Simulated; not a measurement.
# F₃H₃SiSn: one molecule under many settings

Aim: run F₃H₃SiSn under a spread of inputs, and see what each costs and gives.

Computed with an electronic-structure code, Gaussian basis. Level: the settings change from run to run.

### 1 The molecule

An earlier PBE0-D4 in a triple-zeta def2 set relaxation fixed the geometry. Sn takes a core potential in def2 sets; no spin-orbit term is included.

SMILES `[F][Sn]([F])([F])[SiH3]`, 8 atoms, charge 0, spin multiplicity 1.

Atoms are counted from 1 here; the program's logs count them from 0.

Bond lengths: F1–Sn2 1.903 Å, Sn2–F3 1.903 Å, Sn2–F4 1.903 Å, Sn2–Si5 2.561 Å, Si5–H6 1.480 Å, Si5–H7 1.480 Å, Si5–H8 1.479 Å. Angles: F1–Sn2–F3 103.4°, F1–Sn2–F4 103.4°, F1–Sn2–Si5 115.2°, F3–Sn2–F4 103.4°, F3–Sn2–Si5 114.9°, F4–Sn2–Si5 115.0°, Sn2–Si5–H6 106.5°, Sn2–Si5–H7 106.3°, Sn2–Si5–H8 106.6°, H6–Si5–H7 112.3°, H6–Si5–H8 112.3°, H7–Si5–H8 112.3°.

### 2 wPBEh/def2-mTZVPP

Options: high accuracy.

The input, in.yaml:

```yaml
crystal:
  periodic: [false, false, false]
  atoms:
    - {symbol: F, position_ang: [0.165321, -2.193803, 1.388339]}
    - {symbol: Sn, position_ang: [0.794549, -0.774830, 0.288002]}
    - {symbol: F, position_ang: [2.267690, -0.076192, 1.269180]}
    - {symbol: F, position_ang: [1.622539, -1.679641, -1.166775]}
    - {symbol: Si, position_ang: [-0.973159, 0.954125, -0.376964]}
    - {symbol: H, position_ang: [-1.479056, 1.542121, 0.882911]}
    - {symbol: H, position_ang: [-0.282167, 1.951025, -1.224188]}
    - {symbol: H, position_ang: [-2.023615, 0.220095, -1.116306]}
basis:
  gaussian: {orbitals: def2-mTZVPP}
hamiltonian: {xc: {name: wPBEh}}
accuracy: high
```

Run with:

```console
$ dft run in.yaml --threads 4 --pin off --events-out ev --progress --plain --max-ram 10444MiB
```

What it wrote:

```text
Functional definition: wPBEh
  name "wPBEh"
  cite "Heyd, Scuseria & Ernzerhof, J. Chem. Phys. 118, 8207 (2003) doi:10.1063/1.1564060"
  cite "Krukau, Vydrov, Izmaylov & Scuseria, J. Chem. Phys. 125, 224106 (2006) doi:10.1063/1.2404663"
  cite "Heyd & Scuseria, J. Chem. Phys. 120, 7274 (2004) doi:10.1063/1.1668634"
  cite "Ernzerhof & Perdew, J. Chem. Phys. 109, 3313 (1998) doi:10.1063/1.476928"
  cite "Perdew, Burke & Ernzerhof, Phys. Rev. Lett. 77, 3865 (1996) doi:10.1103/PhysRevLett.77.3865"
  parent pbe
  parameter a = 0.25
  parameter omega = 0.11/bohr
  exchange = wpbe_x - a*pbe_x_sr(omega) + a*exact_x_sr(omega)
  correlation = pbe_c
3020 factors; integrals over basis functions are off by at most 6.0e-9 eV
121 factors; integrals over basis functions are off by at most 1.8e-9 eV
mean field evaluation 1: about -21898.6984 eV, gradient 6.5e1 eV
mean field evaluation 2: about -21876.6676 eV, gradient 1.4e2 eV
mean field evaluation 4: about -21904.9397 eV, gradient 2.6e0 eV
mean field evaluation 8: about -21905.0967 eV, gradient 2.5e-1 eV
mean field evaluation 16: about -21905.0968 eV, gradient 3.3e-5 eV
mean field -21905.09682245 eV, -804.9974604171 hartree, gradient 7.9e-8 eV, S^2 0.000000; 0 other end points of the search recorded, 0 dependent functions left out
reference -21905.09682839 eV, -804.9974606355 hartree; 33, 33 occupied and 117, 117 virtual orbitals, 3020 factors
Total energy: -21905.09682839 eV, -804.9974606355 hartree
```

Run time: 4.6 s. Hardware: 4 threads of Intel Xeon Platinum 8375C at 2.90GHz, shared host; peak memory 0.8 GiB.

### 3 PBEsol/def2-TZVPD

This run has charge +1, multiplicity 2, coordinates scaled by 1.12, finite nuclei, the search for lower states set to off.

The input, in.yaml:

```yaml
crystal:
  periodic: [false, false, false]
  atoms:
    - {symbol: F, position_ang: [0.185159, -2.457060, 1.554940]}
    - {symbol: Sn, position_ang: [0.889895, -0.867810, 0.322562]}
    - {symbol: F, position_ang: [2.539812, -0.085335, 1.421481]}
    - {symbol: F, position_ang: [1.817244, -1.881198, -1.306788]}
    - {symbol: Si, position_ang: [-1.089938, 1.068620, -0.422199]}
    - {symbol: H, position_ang: [-1.656543, 1.727176, 0.988860]}
    - {symbol: H, position_ang: [-0.316027, 2.185148, -1.371091]}
    - {symbol: H, position_ang: [-2.266449, 0.246507, -1.250263]}
basis:
  gaussian: {orbitals: def2-TZVPD, nuclear_model: gaussian}
total_charge: 1
magnetization: {spin_polarized: true, initial_magnetization: 1}
hamiltonian: {xc: {name: PBEsol}}
scf: {lower_state_search: off}
output: {forces: true}
```

Launched as before.

What it wrote (excerpt; [...] marks lines left out):

```text
Functional definition: PBEsol
  name "PBEsol"
  cite "Perdew et al., Phys. Rev. Lett. 100, 136406 (2008) doi:10.1103/PhysRevLett.100.136406"
  cite "Perdew, Burke & Ernzerhof, Phys. Rev. Lett. 77, 3865 (1996) doi:10.1103/PhysRevLett.77.3865"
  parent pbesol
[...]
1423 factors; their error is unknown
[...]
mean field -21845.63456487 eV, -802.8122627562 hartree, gradient 8.6e-6 eV, S^2 0.753833; 0 other end points of the search recorded, 0 dependent functions left out
[...]
reference -21845.63464116 eV, -802.8122655596 hartree; 33, 32 occupied and 213, 214 virtual orbitals, 1423 factors
Total energy: -21845.63464116 eV, -802.8122655596 hartree
Atom 0 at     0.185159    -2.457060     1.554940 Å, force     0.773184     2.231120    -1.672759 eV/Å
Atom 1 at     0.889895    -0.867810     0.322562 Å, force     2.686593    -2.612635     1.007232 eV/Å
Atom 2 at     2.539812    -0.085335     1.421481 Å, force    -2.313090    -0.878868    -1.496806 eV/Å
Atom 3 at     1.817244    -1.881198    -1.306788 Å, force    -1.366658     1.475412     2.079599 eV/Å
Atom 4 at    -1.089938     1.068620    -0.422199 Å, force    -1.856810     1.825829    -0.700962 eV/Å
Atom 5 at    -1.656543     1.727176     0.988860 Å, force     0.955422    -1.049581    -1.397673 eV/Å
Atom 6 at    -0.316027     2.185148    -1.371091 Å, force    -0.494796    -1.544384     1.155540 eV/Å
Atom 7 at    -2.266449     0.246507    -1.250263 Å, force     1.616154     0.553107     1.025828 eV/Å
Dipole moment:    -1.357090     1.323985    -0.509784 e Å
Checks for a lower state left out: stability, starts, cluster_reference, orbital_swaps, neighbouring_geometries, increment
```

It took 3 s on 4 threads of Intel Xeon Platinum 8375C at 2.90GHz, shared host; peak memory 0.42 GiB.

Largest force 3.880 eV/Å, ⟨S²⟩ 0.754.

### 4 wPBEh/def2-mTZVPP

Options: a grid of angular degree 47.

The input, in.yaml:

```yaml
crystal:
  periodic: [false, false, false]
  atoms:
    - {symbol: F, position_ang: [0.165321, -2.193803, 1.388339]}
    - {symbol: Sn, position_ang: [0.794549, -0.774830, 0.288002]}
    - {symbol: F, position_ang: [2.267690, -0.076192, 1.269180]}
    - {symbol: F, position_ang: [1.622539, -1.679641, -1.166775]}
    - {symbol: Si, position_ang: [-0.973159, 0.954125, -0.376964]}
    - {symbol: H, position_ang: [-1.479056, 1.542121, 0.882911]}
    - {symbol: H, position_ang: [-0.282167, 1.951025, -1.224188]}
    - {symbol: H, position_ang: [-2.023615, 0.220095, -1.116306]}
basis:
  gaussian: {orbitals: def2-mTZVPP, final_grid: {core_spheres: 20, valence_spheres: 16, degree: 47}}
hamiltonian: {xc: {name: wPBEh}}
```

Launched as before.

What it wrote (excerpt; [...] marks lines left out):

```text
Functional definition: wPBEh
  name "wPBEh"
  cite "Heyd, Scuseria & Ernzerhof, J. Chem. Phys. 118, 8207 (2003) doi:10.1063/1.1564060"
  cite "Krukau, Vydrov, Izmaylov & Scuseria, J. Chem. Phys. 125, 224106 (2006) doi:10.1063/1.2404663"
  cite "Heyd & Scuseria, J. Chem. Phys. 120, 7274 (2004) doi:10.1063/1.1668634"
  cite "Ernzerhof & Perdew, J. Chem. Phys. 109, 3313 (1998) doi:10.1063/1.476928"
  cite "Perdew, Burke & Ernzerhof, Phys. Rev. Lett. 77, 3865 (1996) doi:10.1103/PhysRevLett.77.3865"
  parent pbe
[...]
1349 factors; their error is unknown
103 factors; integrals over basis functions are off by at most 4.3e-7 eV
[...]
mean field -21905.09604589 eV, -804.9974318790 hartree, gradient 1.7e-5 eV, S^2 0.000000; 0 other end points of the search recorded, 0 dependent functions left out
reference -21905.09610086 eV, -804.9974338992 hartree; 33, 33 occupied and 117, 117 virtual orbitals, 1349 factors
Total energy: -21905.09610086 eV, -804.9974338992 hartree
```

Wall time 2 s (4 threads of Intel Xeon Platinum 8375C at 2.90GHz, shared host); peak memory 0.42 GiB.

### 5 r2SCANh/def2-mTZVP

Options: unrestricted orbitals.

Changes to in.yaml since step 4:

```diff
@@ -12,3 +12,5 @@
 basis:
-  gaussian: {orbitals: def2-mTZVPP, final_grid: {core_spheres: 20, valence_spheres: 16, degree: 47}}
-hamiltonian: {xc: {name: wPBEh}}
+  gaussian: {orbitals: def2-mTZVP}
+magnetization: {spin_polarized: true, initial_magnetization: 0}
+hamiltonian: {xc: {name: r2SCANh}}
+output: {forces: true}
```

Launched as before.

What it wrote (excerpt; [...] marks lines left out):

```text
Functional definition: r2SCANh
  name "r2SCANh"
  cite "Bursch, Neugebauer, Ehlert & Grimme, J. Chem. Phys. 156, 134105 (2022) doi:10.1063/5.0086040"
  cite "Furness, Kaplan, Ning, Perdew & Sun, J. Phys. Chem. Lett. 11, 8208 (2020) doi:10.1021/acs.jpclett.0c02405"
  cite "Furness, Kaplan, Ning, Perdew & Sun, J. Phys. Chem. Lett. 11, 9248 (2020) doi:10.1021/acs.jpclett.0c03077"
  parent r2scan
[...]
1160 factors; integrals over basis functions are off by at most 6.0e-4 eV
[...]
mean field -21911.93070733 eV, -805.2486010542 hartree, gradient 2.6e-5 eV, S^2 0.000000; 0 other end points of the search recorded, 0 dependent functions left out
[...]
reference -21911.93072288 eV, -805.2486016258 hartree; 33, 33 occupied and 91, 91 virtual orbitals, 1160 factors
Total energy: -21911.93072288 eV, -805.2486016258 hartree
Atom 0 at     0.165321    -2.193803     1.388339 Å, force    -0.129573    -0.301463     0.232568 eV/Å
Atom 1 at     0.794549    -0.774830     0.288002 Å, force    -0.345945     0.340733    -0.131216 eV/Å
Atom 2 at     2.267690    -0.076192     1.269180 Å, force     0.312653     0.140836     0.206817 eV/Å
Atom 3 at     1.622539    -1.679641    -1.166775 Å, force     0.177409    -0.193746    -0.302897 eV/Å
Atom 4 at    -0.973159     0.954125    -0.376964 Å, force    -0.013499     0.015334    -0.005698 eV/Å
Atom 5 at    -1.479056     1.542121     0.882911 Å, force     0.003889    -0.006525    -0.025928 eV/Å
Atom 6 at    -0.282167     1.951025    -1.224188 Å, force    -0.020080    -0.013252     0.013896 eV/Å
Atom 7 at    -2.023615     0.220095    -1.116306 Å, force     0.015147     0.018083     0.012458 eV/Å
Dipole moment:    -0.813768     0.791613    -0.305167 e Å
```

Run time: 3.7 s. Hardware: 4 threads of Intel Xeon Platinum 8375C at 2.90GHz, shared host; peak memory 0.49 GiB.

Largest force 0.503 eV/Å, dipole 5.65 D, ⟨S²⟩ 0.000.

### 6 PBEsol/STO-3G

This run has D3(BJ) dispersion, relativity set to none.

Changes to in.yaml since step 5:

```diff
@@ -12,5 +12,4 @@
 basis:
-  gaussian: {orbitals: def2-mTZVP}
-magnetization: {spin_polarized: true, initial_magnetization: 0}
-hamiltonian: {xc: {name: r2SCANh}}
+  gaussian: {orbitals: STO-3G}
+hamiltonian: {xc: {name: PBEsol}, dispersion: d3bj, pseudopotentials: {relativity: none}}
 output: {forces: true}
```

Same command.

What it wrote (excerpt; [...] marks lines left out):

```text
Functional definition: PBEsol
  name "PBEsol"
  cite "Perdew et al., Phys. Rev. Lett. 100, 136406 (2008) doi:10.1103/PhysRevLett.100.136406"
  cite "Perdew, Burke & Ernzerhof, Phys. Rev. Lett. 77, 3865 (1996) doi:10.1103/PhysRevLett.77.3865"
  parent pbesol
[...]
721 factors; integrals over basis functions are off by at most 3.4e-5 eV
[...]
mean field -178053.50035895 eV, -6543.3454491943 hartree, gradient 1.8e-5 eV, S^2 0.000000; 0 other end points of the search recorded, 0 dependent functions left out
[...]
reference -178053.50037703 eV, -6543.3454498585 hartree; 47, 47 occupied and 7, 7 virtual orbitals, 721 factors
Total energy: -178053.57006883 eV, -6543.3480109852 hartree
Atom 0 at     0.165321    -2.193803     1.388339 Å, force    -0.011175    -0.229598     0.153710 eV/Å
Atom 1 at     0.794549    -0.774830     0.288002 Å, force    -0.829427     0.815260    -0.313204 eV/Å
Atom 2 at     2.267690    -0.076192     1.269180 Å, force     0.237360     0.016237     0.139010 eV/Å
Atom 3 at     1.622539    -1.679641    -1.166775 Å, force     0.161679    -0.169641    -0.145701 eV/Å
Atom 4 at    -0.973159     0.954125    -0.376964 Å, force     0.844481    -0.823172     0.316812 eV/Å
Atom 5 at    -1.479056     1.542121     0.882911 Å, force    -0.026272    -0.020517    -0.728402 eV/Å
Atom 6 at    -0.282167     1.951025    -1.224188 Å, force    -0.621424    -0.221658     0.315227 eV/Å
Atom 7 at    -2.023615     0.220095    -1.116306 Å, force     0.244779     0.633088     0.262548 eV/Å
Dipole moment:    -0.232362     0.224782    -0.086857 e Å
```

Wall time 0.75 s (4 threads of Intel Xeon Platinum 8375C at 2.90GHz, shared host); peak memory 0.42 GiB.

Largest force 1.221 eV/Å, dipole 1.61 D.

(Continued in part 2 of 2.)
